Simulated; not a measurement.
# TiGa3: stress in a strained cell

TiGa3 is deformed so: zz strain of +2 %. What stress and forces result, by LAPW, PAW and all-electron datasets made for the crystal?

Program: an electronic-structure code. Level of theory: DFT PBEsol, scalar-relativistic. These are calculated values, not measurements.

## 1. The system as given

The structure is tetragonal, space group I4/mmm (No. 139). The conventional cell has a = 3.789 Å, b = 3.789 Å, c = 8.734 Å, α = 90.00°, β = 90.00°, γ = 90.00°. Ti (site symmetry 4/mmm) is surrounded by 12 Ga at 2.68 to 2.89 Å. Ga (site symmetry 4/mmm) has 4 Ti at 2.68 Å and 8 Ga at 2.89 Å in its first shell of neighbours. Ga (site symmetry -4m2) has 8 Ga at 2.68 to 2.89 Å and 4 Ti at 2.89 Å in its first shell of neighbours.

Structure file:

```cif
data_structure
_symmetry_space_group_name_H-M 'P 1'
_symmetry_Int_Tables_number 1
_cell_length_a 5.1234
_cell_length_b 5.1234
_cell_length_c 5.1234
_cell_angle_alpha 136.596
_cell_angle_beta 136.596
_cell_angle_gamma 63.060
_cell_volume 62.69
loop_
_atom_site_label
_atom_site_type_symbol
_atom_site_fract_x
_atom_site_fract_y
_atom_site_fract_z
_atom_site_occupancy
Ti1 Ti 0.00000 0.00000 0.00000 1
Ga1 Ga 0.50000 0.50000 0.00000 1
Ga2 Ga 0.75000 0.25000 0.50000 1
Ga3 Ga 0.25000 0.75000 0.50000 1
```

Atoms are numbered in the order of the input: Ti1, Ga2, Ga3, Ga4.

## 2. The deformed structure

Space group I4/mmm before, I4/mmm after.

## 3. LAPW, all electrons

Contents of input.yaml:

```yaml
crystal:
  lattice:
    - [-1.8945, 1.8945, 4.45434]
    - [1.8945, -1.8945, 4.45434]
    - [1.8945, 1.8945, -4.45434]
  atoms:
    - { symbol: Ti, position: [0.0, 0.0, 0.0] }
    - { symbol: Ga, position: [0.5, 0.5, 0.0] }
    - { symbol: Ga, position: [0.75, 0.25, 0.5] }
    - { symbol: Ga, position: [0.25, 0.75, 0.5] }
kpoints:
  mp_grid: { grid: [14, 14, 14] }
  band_path:
    path:
      - [0.0, 0.0, 0.0]
      - [0.0, 0.0, 0.5]
      - [0.25, 0.25, 0.25]
      - [0.0, 0.5, 0.0]
      - [0.0, 0.0, 0.0]
      - [0.5, 0.5, -0.5]
      - [0.2952233261, 0.7047766739, -0.2952233261]
      - [-0.2952233261, 0.2952233261, 0.2952233261]
      - [0.0, 0.0, 0.0]
    npoints: 5
scf:
  occupations: { method: fermi_dirac, width: 0.05 }
hamiltonian:
  xc: pbesol
  pseudopotentials: { kind: all_electron, lapw: { basis_error: 0.0005 } }
output:
  forces: true
  stress: true
  eigenvalues: true
```

Run with:

```bash
> dft run input.yaml --threads 1 --pin off --max-ram 4096MiB --backend cpu --events-out ev --progress --plain --runs-dir out
```

Log, cut to the lines that bear on the results:

```text
LAPW: plane waves up to 8.558 Å⁻¹, error target 5.0e-4 eV per atom; small_component_spin mean_spin; Ti in spheres of 1.340 Å, 12 of its electrons in bands, Dirac shells []; Ga in spheres of 1.340 Å, 21 of its electrons in bands, Dirac shells []
[...]
Pseudopotentials: kind: all_electron
Pseudopotential: Ti, LAPW, valence charge 12, Koelling and Harmon's equation, gaussian nucleus
Pseudopotential: Ga, LAPW, valence charge 21, Koelling and Harmon's equation, gaussian nucleus
Functional definition: PBEsol
[...]
Crystal: 4 atoms, lattice volume = 63.949 Å³
Basis set: ecut = 279.01440300917653 eV, 681 PW (Γ), FFT grids on a1+a3, a2+a3, a3, exchange–correlation at level 2
Bands: 45, of which v1, the nominal top of the filled ones, is band 38 counted from 1 (37 counted from 0)
Symmetry: 16 space group operations
Space group: I4/mmm (ITA 139), of the structure as read, at distance tolerance 4.0e-5 Å
k-points: 244 of 2744
[...]
SCF iter   1: F=—  HF=-181789.857828 eV  |F-HF|=—  |Δ(HF+E_count)|=         —  Δρ=2.06e-2  dr2=5.09e-1  ethr=6.78e-4  ⟨swp⟩=2.1  Hψ=70135  notcnv=0
[...]
the basis was enlarged: its passes take 262.7 KiB over the memory plan, 1 of 1 planned eigensolver slots
[...]
SCF iter  10: F=-181789.407629 eV  HF=-181789.407629 eV  |F-HF|=6.83e-8  |Δ(HF+E_count)|=   3.53e-7  Δρ=1.04e-5  dr2=9.58e-8  ethr=1.94e-9  ⟨swp⟩=2.0  Hψ=31902  notcnv=0
[...]
NSCF: frozen V_eff on 41 k-points
SCF converged after 10 iterations
Free energy (F): -181789.407629 eV
[...]
E sigma→0 (E₀):  -181789.402085 eV
Entropy (-TS):   -0.011088 eV (-2.772 meV/atom)
Fermi energy:    14.306894 eV
[...]
--- Forces (eV/Å), atoms counted from 1 ---
  atom   1  Ti     0.00000000     0.00000000    -0.00000000
  atom   2  Ga    -0.00000000     0.00000000     0.00000000
  atom   3  Ga     0.00000000    -0.00000000     0.00000000
  atom   4  Ga     0.00000000    -0.00000000     0.00000000
[...]
--- Stress (GPa, compression-positive) ---
       -4.285867       0.000000      -0.000000
        0.000000      -4.285867      -0.000000
       -0.000000      -0.000000      -5.933153
  P = ⅓ Tr σ = -4.8350 GPa (-48.350 kbar)
--- Band table (eV; the first three rows and the last of 244) ---
[...]
```

Wall time 60 s (1 thread of AMD EPYC 9R45 (Zen 5), shared host); peak memory 1.8 GiB.

In short: pressure -4.83 GPa; no gap.

## 4. Frozen-core PAW

Contents of input.yaml:

```yaml
crystal:
  lattice:
    - [-1.8945, 1.8945, 4.45434]
    - [1.8945, -1.8945, 4.45434]
    - [1.8945, 1.8945, -4.45434]
  atoms:
    - { symbol: Ti, position: [0.0, 0.0, 0.0] }
    - { symbol: Ga, position: [0.5, 0.5, 0.0] }
    - { symbol: Ga, position: [0.75, 0.25, 0.5] }
    - { symbol: Ga, position: [0.25, 0.75, 0.5] }
kpoints:
  mp_grid: { grid: [14, 14, 14] }
scf:
  occupations: { method: fermi_dirac, width: 0.05 }
hamiltonian:
  xc: pbesol
  pseudopotentials: { kind: paw }
output:
  forces: true
  stress: true
  eigenvalues: true
  efg: { contact_densities: true }
```

Run with:

```bash
> dft run input.yaml --threads 1 --pin off --max-ram 4096MiB --backend cpu --events-out ev --progress --plain --runs-dir out
```

Log, cut to the lines that bear on the results:

```text
[...]
Pseudopotentials: kind: paw
Pseudopotential: Ti, paw, valence charge 12, recommended cutoff 420 eV (normal)
Pseudopotential: Ga, paw, valence charge 13, recommended cutoff 420 eV (normal)
[... 1 set-up line as earlier in the session ...]
[...]
Crystal: 4 atoms, lattice volume = 63.949 Å³
Basis set: ecut = 420 eV, 1267 PW (Γ), exchange–correlation on 72×72×72 points (8 copies of the dense FFT grid, shifted against one another)
Bands: 31, of which v1, the nominal top of the filled ones, is band 26 counted from 1 (25 counted from 0)
[... 2 set-up lines as earlier in the session ...]
k-points: 244 of 2744
[...]
SCF iter   1: F=—  HF=-13705.208509 eV  |F-HF|=—  |Δ(HF+E_count)|=         —  Δρ=7.66e-3  dr2=4.78e-2  ethr=1.77e-3  ⟨swp⟩=5.9  Hψ=32164  notcnv=0
[...]
--- Stress (GPa, compression-positive) ---
       -4.325142       0.000000       0.000000
        0.000000      -4.325142      -0.000000
        0.000000      -0.000000      -5.970926
  P = ⅓ Tr σ = -4.8737 GPa (-48.737 kbar)
--- PAW observables at the nuclei: V_zz in 10²¹ V/m², potentials from the cell's mean, atoms counted from 1 ---
  atom   1  Ti V_zz =    -0.859925   η = 0.0000   by run symmetry: allowed
            electrostatic potential = -2531.170828 V   contact ρ = 56633.052484 e/Å³
  atom   2  Ga V_zz =    +9.951071   η = 0.0000   by run symmetry: allowed
            electrostatic potential = -4135.931646 V   contact ρ = 187065.032158 e/Å³
  atom   3  Ga V_zz =    -2.176144   η = 0.0000   by run symmetry: allowed
            electrostatic potential = -4135.789548 V   contact ρ = 187052.332797 e/Å³
  atom   4  Ga V_zz =    -2.176144   η = 0.0000   by run symmetry: allowed
            electrostatic potential = -4135.789548 V   contact ρ = 187052.332797 e/Å³
--- Band table (eV; the first three rows and the last of 244) ---
[...]
```

Run time: 8.2 s. Hardware: 1 thread of AMD EPYC 9R45 (Zen 5), shared host; peak memory 0.72 GiB.

Read from it: pressure -4.87 GPa; no gap; Vzz Ti1 -0.86 (η = 0.00), Ga2 9.95 (η = 0.00), Ga3 -2.18 (η = 0.00) (10²¹ V/m²).

## 5. Datasets made for this crystal

input.yaml, as its differences from that of step 4:

```diff
@@ -16,3 +16,3 @@
   xc: pbesol
-  pseudopotentials: { kind: paw }
+  pseudopotentials: { kind: all_electron, datasets: crystal }
 output:
```

Run with:

```bash
> dft run input.yaml --threads 1 --pin off --max-ram 4096MiB --backend cpu --events-out ev --progress --plain --runs-dir out
```

Log, cut to the lines that bear on the results:

```text
[...]
[... 1 set-up line as earlier in the session ...]
Pseudopotential: Ti, paw, valence charge 12, recommended cutoff 260 eV (normal), Koelling and Harmon's equation, gaussian nucleus
Pseudopotential: Ga, paw, valence charge 13, recommended cutoff 260 eV (normal), Koelling and Harmon's equation, gaussian nucleus
[... 1 set-up line as earlier in the session ...]
[...]
Crystal: 4 atoms, lattice volume = 63.949 Å³
Basis set: ecut = 260 eV, 583 PW (Γ), exchange–correlation on 60×60×60 points (8 copies of the dense FFT grid, shifted against one another)
Bands: 26, of which v1, the nominal top of the filled ones, is band 22 counted from 1 (21 counted from 0)
[... 2 set-up lines as earlier in the session ...]
k-points: 244 of 2744
[...]
        0.000000      -4.285162      -0.000000
        0.000000       0.000000      -5.934323
  P = ⅓ Tr σ = -4.8349 GPa (-48.349 kbar)
  It holds what live shells' own plane waves past their cutoff add
--- PAW observables at the nuclei: V_zz in 10²¹ V/m², potentials from the cell's mean, atoms counted from 1 ---
  atom   1  Ti V_zz =    -0.889022   η = 0.0000   by run symmetry: allowed
            electrostatic potential = -2529.794761 V   contact ρ = 56679.960086 e/Å³
  atom   2  Ga V_zz =    +9.968405   η = 0.0000   by run symmetry: allowed
            electrostatic potential = -4134.295238 V   contact ρ = 187133.053390 e/Å³
  atom   3  Ga V_zz =    -2.194003   η = 0.0000   by run symmetry: allowed
            electrostatic potential = -4134.161099 V   contact ρ = 187120.331392 e/Å³
  atom   4  Ga V_zz =    -2.194003   η = 0.0000   by run symmetry: allowed
            electrostatic potential = -4134.161099 V   contact ρ = 187120.331392 e/Å³
--- Band table (eV; the first three rows and the last of 244) ---
[... band rows left out ...]
[...]
```

Wall time 30 s (1 thread of AMD EPYC 9R45 (Zen 5), shared host); peak memory 1.4 GiB.

Read from it: pressure -4.83 GPa; no gap; Vzz Ti1 -0.89 (η = 0.00), Ga2 9.97 (η = 0.00), Ga3 -2.19 (η = 0.00) (10²¹ V/m²).

## 6. Side by side

Stress (GPa, compression positive):

```
          method     xx     yy     zz    yz    xz    xy
            LAPW  -4.29  -4.29  -5.93  0.00  0.00  0.00
             PAW  -4.33  -4.33  -5.97  0.00  0.00  0.00
crystal datasets  -4.29  -4.29  -5.93  0.00  0.00  0.00
```

| method | pressure (GPa) | Vzz Ti1 (10²¹ V/m²) | Vzz Ga2 (10²¹ V/m²) | Vzz Ga3 (10²¹ V/m²) | SCF cycles, by the record's count |
| --- | --- | --- | --- | --- | --- |
| LAPW | -4.83 | – | – | – | 10 |
| PAW | -4.87 | -0.86 | 9.95 | -2.18 | 7 |
| crystal datasets | -4.83 | -0.89 | 9.97 | -2.19 | 11 |

## 7. Outcome

| quantity | value |
| --- | --- |
| pressure | LAPW -4.83, PAW -4.87, crystal datasets -4.83 GPa |
| largest shear or deviatoric stress (LAPW) | 1.10 GPa |

**Reading.** The largest part of the stress beyond the pressure is 1.10 GPa in size, in the zz component; the atoms are carried along and not relaxed. No run of the undeformed cell stands beside it, so pressure and stress hold what the given cell had before the change, as far as its symmetry allows. PAW: stress within 0.04 GPa of LAPW. Crystal datasets: stress within 0.01 GPa of LAPW.
